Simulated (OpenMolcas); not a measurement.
# Tc²⁺ among point charges: CASSCF and CASPT2 levels and susceptibility, part 2 of 2

How does a field of 8 point charges split the states of Tc²⁺, and what χT follows?

OpenMolcas 26.06; ANO-RCC-VTZP, DKH2, active space 5 electrons in 5 orbitals (4d), orbitals: per spin and parity. Surroundings: 8 point charges of -0.8 e arranged as a cube (Oh), 2.25 Å from the ion. Earlier steps stand in the parts before.

### Step 7. CASPT2: IPEA 0.25, imaginary shift 0.1 (closed shells correlated: 4s 4p)

a.inp reads:

```
>>> COPY JOB001 $Project.JobIph
&CASPT2
Multistate=1 1
Frozen=8 6
IPEA=0.25
Imaginary=0.1
MaxIter=60
WThr=0.0 0.3 0.05
PrWF=0.5
NoMix
>>> COPY JOB002 $Project.JobIph
&CASPT2
Multistate=24 1 2 3 4 5 6 7 8 9 10 11 12 13 14 15 16 17 18 19 20 21 22
23 24
NoMult
Frozen=8 6
IPEA=0.25
Imaginary=0.1
MaxIter=60
WThr=0.0 0.3 0.05
PrWF=0.5
NoMix
>>> COPY JOB003 $Project.JobIph
&CASPT2
Multistate=75 1 2 3 4 5 6 7 8 9 10 11 12 13 14 15 16 17 18 19 20 21 22
23 24 25 26 27 28 29 30 31 32 33 34 35 36 37 38 39 40 41 42 43 44 45 46
47 48 49 50 51 52 53 54 55 56 57 58 59 60 61 62 63 64 65 66 67 68 69 70
71 72 73 74 75
NoMult
Frozen=8 6
IPEA=0.25
Imaginary=0.1
MaxIter=60
WThr=0.0 0.3 0.05
PrWF=0.5
NoMix
```

What it wrote:

```text
Orbital specifications:
      -----------------------

      Symmetry species                           1   2
                                                ag  au
      Frozen orbitals                            8   6
      Inactive orbitals                          1   3
      Active orbitals                            5   0
      Secondary orbitals                        22  23
      Deleted orbitals                           0   0
      Number of basis functions                 36  32
Type of calculation                        SS-CASPT2
      Fock operator                              state-specific
      IPEA shift                                 0.25
      Real shift                                 0.00
      Imaginary shift                            0.10
      The input orbitals will be transformed to quasi-canonical
Reference energy:       -4284.7725832694
      E2 (Non-variational):      -0.3623141810
      Shift correction:          -0.0001684029
      E2 (Variational):          -0.3624825839
      Total energy:           -4285.1350658533
      Residual norm:              0.0000000584
      Reference weight:           0.93521
      Contributions to the CASPT2 correlation energy
      Active & Virtual Only:         -0.0641259493
      One Inactive Excited:          -0.1820420107
      Two Inactive Excited:          -0.1161462209
::    CASPT2 Root  1     Total energy:  -4285.13506585
Orbital specifications:
      -----------------------

      Symmetry species                           1   2
                                                ag  au
      Frozen orbitals                            8   6
      Inactive orbitals                          1   3
      Active orbitals                            5   0
      Secondary orbitals                        22  23
      Deleted orbitals                           0   0
      Number of basis functions                 36  32
Type of calculation                        SS-CASPT2
      Fock operator                              state-specific
      IPEA shift                                 0.25
      Real shift                                 0.00
      Imaginary shift                            0.10
      The input orbitals will be transformed to quasi-canonical
Reference energy:       -4284.6696297657
      E2 (Non-variational):      -0.3765908922
      Shift correction:          -0.0002372273
      E2 (Variational):          -0.3768281194
      Total energy:           -4285.0464578851
      Residual norm:              0.0000003635
      Reference weight:           0.92976
      Contributions to the CASPT2 correlation energy
      Active & Virtual Only:         -0.0755703939
      One Inactive Excited:          -0.1826432324
      Two Inactive Excited:          -0.1183772659
Reference energy:       -4284.6696297657
      E2 (Non-variational):      -0.3776991547
      Shift correction:          -0.0002312263
      E2 (Variational):          -0.3779303810
      Total energy:           -4285.0475601467
      Residual norm:              0.0000003828
      Reference weight:           0.92932
      Contributions to the CASPT2 correlation energy
      Active & Virtual Only:         -0.0761847051
      One Inactive Excited:          -0.1829627844
      Two Inactive Excited:          -0.1185516652
::    CASPT2 Root  1     Total energy:  -4285.04645789
::    CASPT2 Root  2     Total energy:  -4285.04756015
::    CASPT2 Root  3     Total energy:  -4285.04749246
::    CASPT2 Root  4     Total energy:  -4285.04198335
::    CASPT2 Root  5     Total energy:  -4285.04201783
::    CASPT2 Root  6     Total energy:  -4285.04203280
::    CASPT2 Root  7     Total energy:  -4285.04018379
::    CASPT2 Root  8     Total energy:  -4285.04110827
::    CASPT2 Root  9     Total energy:  -4285.04103013
::    CASPT2 Root 10     Total energy:  -4285.02573054
::    CASPT2 Root 11     Total energy:  -4285.02571937
::    CASPT2 Root 12     Total energy:  -4285.02545280
::    CASPT2 Root 13     Total energy:  -4285.02465527
::    CASPT2 Root 14     Total energy:  -4285.02474748
::    CASPT2 Root 15     Total energy:  -4285.01487971
::    CASPT2 Root 16     Total energy:  -4285.01520190
::    CASPT2 Root 17     Total energy:  -4285.01552457
::    CASPT2 Root 18     Total energy:  -4284.98484408
::    CASPT2 Root 19     Total energy:  -4284.97968877
::    CASPT2 Root 20     Total energy:  -4284.97939233
::    CASPT2 Root 21     Total energy:  -4284.97932034
::    CASPT2 Root 22     Total energy:  -4284.97532846
::    CASPT2 Root 23     Total energy:  -4284.97514925
::    CASPT2 Root 24     Total energy:  -4284.97494393
Orbital specifications:
      -----------------------

      Symmetry species                           1   2
                                                ag  au
      Frozen orbitals                            8   6
      Inactive orbitals                          1   3
      Active orbitals                            5   0
      Secondary orbitals                        22  23
      Deleted orbitals                           0   0
      Number of basis functions                 36  32
Type of calculation                        SS-CASPT2
      Fock operator                              state-specific
      IPEA shift                                 0.25
      Real shift                                 0.00
      Imaginary shift                            0.10
      The input orbitals will be transformed to quasi-canonical
Reference energy:       -4284.6252669699
      E2 (Non-variational):      -0.3804124579
      Shift correction:          -0.0002319349
      E2 (Variational):          -0.3806443929
      Total energy:           -4285.0059113627
      Residual norm:              0.0000001101
      Reference weight:           0.92863
      Contributions to the CASPT2 correlation energy
      Active & Virtual Only:         -0.0766616332
      One Inactive Excited:          -0.1874270435
      Two Inactive Excited:          -0.1163237813
Reference energy:       -4284.6252669699
      E2 (Non-variational):      -0.3804149532
      Shift correction:          -0.0002319794
      E2 (Variational):          -0.3806469325
      Total energy:           -4285.0059139024
      Residual norm:              0.0000001102
      Reference weight:           0.92863
      Contributions to the CASPT2 correlation energy
      Active & Virtual Only:         -0.0766627990
      One Inactive Excited:          -0.1874281581
      Two Inactive Excited:          -0.1163239961
::    CASPT2 Root  1     Total energy:  -4285.00591136
::    CASPT2 Root  2     Total energy:  -4285.00591390
::    CASPT2 Root  3     Total energy:  -4285.00596301
::    CASPT2 Root  4     Total energy:  -4285.00101474
::    CASPT2 Root  5     Total energy:  -4285.00099948
::    CASPT2 Root  6     Total energy:  -4285.00100303
::    CASPT2 Root  7     Total energy:  -4285.00114017
::    CASPT2 Root  8     Total energy:  -4285.00005798
::    CASPT2 Root  9     Total energy:  -4284.99898673
::    CASPT2 Root 10     Total energy:  -4284.99898115
::    CASPT2 Root 11     Total energy:  -4284.99672195
::    CASPT2 Root 12     Total energy:  -4284.99649606
::    CASPT2 Root 13     Total energy:  -4284.99610381
::    CASPT2 Root 14     Total energy:  -4284.99112103
::    CASPT2 Root 15     Total energy:  -4284.99105442
::    CASPT2 Root 16     Total energy:  -4284.99119421
::    CASPT2 Root 17     Total energy:  -4284.98602562
::    CASPT2 Root 18     Total energy:  -4284.98600587
::    CASPT2 Root 19     Total energy:  -4284.98091812
::    CASPT2 Root 20     Total energy:  -4284.98090606
::    CASPT2 Root 21     Total energy:  -4284.98071491
::    CASPT2 Root 22     Total energy:  -4284.97435524
::    CASPT2 Root 23     Total energy:  -4284.97436178
::    CASPT2 Root 24     Total energy:  -4284.97422812
::    CASPT2 Root 25     Total energy:  -4284.97098642
::    CASPT2 Root 26     Total energy:  -4284.96813728
::    CASPT2 Root 27     Total energy:  -4284.96834679
::    CASPT2 Root 28     Total energy:  -4284.96812019
::    CASPT2 Root 29     Total energy:  -4284.96853142
::    CASPT2 Root 30     Total energy:  -4284.96837916
```

Time for this run: 9.6 s (1 thread of Intel Xeon 6975P-C (Granite Rapids), shared host).

SS-CASPT2: lowest energy less the reference's lowest, -0.3625 hartree; reference weights 0.914 to 0.935.

States without spin-orbit coupling:

| state | degeneracy | E (cm-1) | free-ion L (%) |
| --- | --- | --- | --- |
| 6A1 | 1 | 0 | S (100) |
| 4T1 | 3 | 19291 | G (78) |
| 4T2 | 3 | 20423 | G (97) |
| 4E | 2 | 20630 | G (100) |
| 4A1 | 1 | 20824 | G (100) |
| 4T2 | 3 | 24017 | D (94) |
| 4E | 2 | 24222 | D (100) |
| 4T1 | 3 | 26307 | P (78) |
| 2T2 | 3 | 28342 | I (69) |
| 2A2 | 1 | 29393 | I (84) |
| 2T1 | 3 | 29423 | I (87) |
| 2T2 | 3 | 29788 | I (88) |
| 2E | 2 | 30388 | I (96) |
| 2A1 | 1 | 30499 | I (100) |
| 2T2 | 3 | 31592 | D (52) |
| 2E | 2 | 32713 | D (80) |
| 4A2 | 1 | 32970 | F (100) |
| 2T1 | 3 | 33847 | F (75) |
| 4T1 | 3 | 34150 | F (99) |
| 4T2 | 3 | 35100 | F (94) |
| 2T2 | 3 | 35281 | F (33) |
| 2A2 | 1 | 36011 | F (84) |
| 2E | 2 | 36567 | G (59) |
| 2T1 | 3 | 36623 | H (78) |

With spin-orbit coupling:

```json
{"E (cm-1)": "0", "Degeneracy": "6", "Label": "", "2S+1": "6", "g": ""}
{"E (cm-1)": "19110", "Degeneracy": "4", "Label": "Γ8", "2S+1": "4", "g": ""}
{"E (cm-1)": "19190", "Degeneracy": "2", "Label": "Γ6", "2S+1": "4", "g": "2.67 2.67 2.67"}
{"E (cm-1)": "19230", "Degeneracy": "2", "Label": "Γ7", "2S+1": "4", "g": "2.47 2.47 2.47"}
{"E (cm-1)": "19270", "Degeneracy": "4", "Label": "Γ8", "2S+1": "4", "g": ""}
{"E (cm-1)": "20310", "Degeneracy": "2", "Label": "Γ6", "2S+1": "4", "g": "2.28 2.28 2.28"}
{"E (cm-1)": "20340", "Degeneracy": "4", "Label": "Γ8", "2S+1": "4", "g": ""}
{"E (cm-1)": "20420", "Degeneracy": "4", "Label": "Γ8", "2S+1": "4", "g": ""}
{"E (cm-1)": "20460", "Degeneracy": "2", "Label": "Γ7", "2S+1": "4", "g": "0.83 0.83 0.83"}
{"E (cm-1)": "20650", "Degeneracy": "2", "Label": "Γ7", "2S+1": "4", "g": "0.61 0.61 0.61"}
{"E (cm-1)": "20660", "Degeneracy": "2", "Label": "Γ6", "2S+1": "4", "g": "3.05 3.05 3.05"}
{"E (cm-1)": "20680", "Degeneracy": "4", "Label": "Γ8", "2S+1": "4", "g": ""}
{"E (cm-1)": "20820", "Degeneracy": "4", "Label": "Γ8", "2S+1": "4", "g": ""}
{"E (cm-1)": "23390", "Degeneracy": "2", "Label": "Γ7", "2S+1": "4", "g": "1.55 1.55 1.55"}
{"E (cm-1)": "23560", "Degeneracy": "4", "Label": "Γ8", "2S+1": "4", "g": ""}
{"E (cm-1)": "23840", "Degeneracy": "2", "Label": "Γ7", "2S+1": "4", "g": "0.36 0.36 0.36"}
{"E (cm-1)": "23850", "Degeneracy": "4", "Label": "Γ8", "2S+1": "4", "g": ""}
{"E (cm-1)": "24130", "Degeneracy": "2", "Label": "Γ6", "2S+1": "4", "g": "0.03 0.03 0.03"}
{"E (cm-1)": "24170", "Degeneracy": "4", "Label": "Γ8", "2S+1": "4", "g": ""}
{"E (cm-1)": "24370", "Degeneracy": "2", "Label": "Γ6", "2S+1": "4", "g": "3.23 3.23 3.23"}
{"E (cm-1)": "26450", "Degeneracy": "2", "Label": "Γ6", "2S+1": "4", "g": "2.58 2.58 2.58"}
{"E (cm-1)": "26610", "Degeneracy": "4", "Label": "Γ8", "2S+1": "4", "g": ""}
{"E (cm-1)": "26660", "Degeneracy": "2", "Label": "Γ7", "2S+1": "4", "g": "2.53 2.53 2.53"}
{"E (cm-1)": "26700", "Degeneracy": "4", "Label": "Γ8", "2S+1": "4", "g": ""}
```

Powder χT (cm³ K/mol): 4.38 at 2 K, 4.38 at 5 K, 4.38 at 10 K, 4.38 at 20 K, 4.38 at 50 K, 4.38 at 100 K, 4.38 at 150 K, 4.38 at 200 K, 4.38 at 250 K, 4.38 at 300 K.

A ligand-field fit to the states below 45000 cm-1 gives 10Dq = -3171 cm-1, B = 604 cm-1 and C = 2975 cm-1 (C/B = 4.93), with a deviation of 432 cm-1.

### Step 8. The methods side by side

A. CASSCF
B. SS-CASPT2, IPEA 0.25, imaginary shift 0.1 (closed shells correlated: 4s 4p)

| method | ground state | first gap with spin-orbit (cm-1) | χT at 300 K |
| --- | --- | --- | --- |
| A | 6A1 | 22464.6 | 4.38 |
| B | 6A1 | 19114.0 | 4.38 |

### Step 9. What came out

This closing draws on all 2 parts.

| quantity | value |
| --- | --- |
| method | SS-CASPT2, IPEA 0.25, imaginary shift 0.1 (closed shells correlated: 4s 4p) |
| spin-free ground state | 6A1, 1-fold in its orbital part |
| lowest level | 6-fold |
| next level | 19114.0 cm⁻¹ |
| χT at 300 K | 4.38 cm³ K/mol |
| effective moment at 300 K | 5.92 μB |

Cost by method:

| method | time of its own steps | time with the reference |
| --- | --- | --- |
| A. CASSCF | 19 s | 19 s |
| B. SS-CASPT2, IPEA 0.25, imaginary shift 0.1, +4s 4p | 9.6 s | 28 s |

Times are of one thread on a shared host.

**Reading.** The spin-free ground state (6A1) comes to 100 % from free-ion S terms and keeps the highest spin of the shell. χT at 300 K is 4.38, against 4.39 cm³ K/mol for the spin alone, as a half-filled shell (L = 0) has no orbital moment. An active space of the d shell alone favours high spin; real ions in strong fields can be low spin. A ligand-field fit to the states below 45000 cm-1 gives 10Dq = -3171 cm-1, B = 604 cm-1 and C = 2975 cm-1 (C/B = 4.93), with a deviation of 432 cm-1. CASPT2 does not keep the components of a term degenerate, and the means are used. The field of point charges can differ much from that of real complexes. With metal d orbitals alone active, the gaps between spin states are rough; where two lie within a few thousand cm-1, their order is open. Point charges carry no covalency, so the field is a model and not that of real ligands.
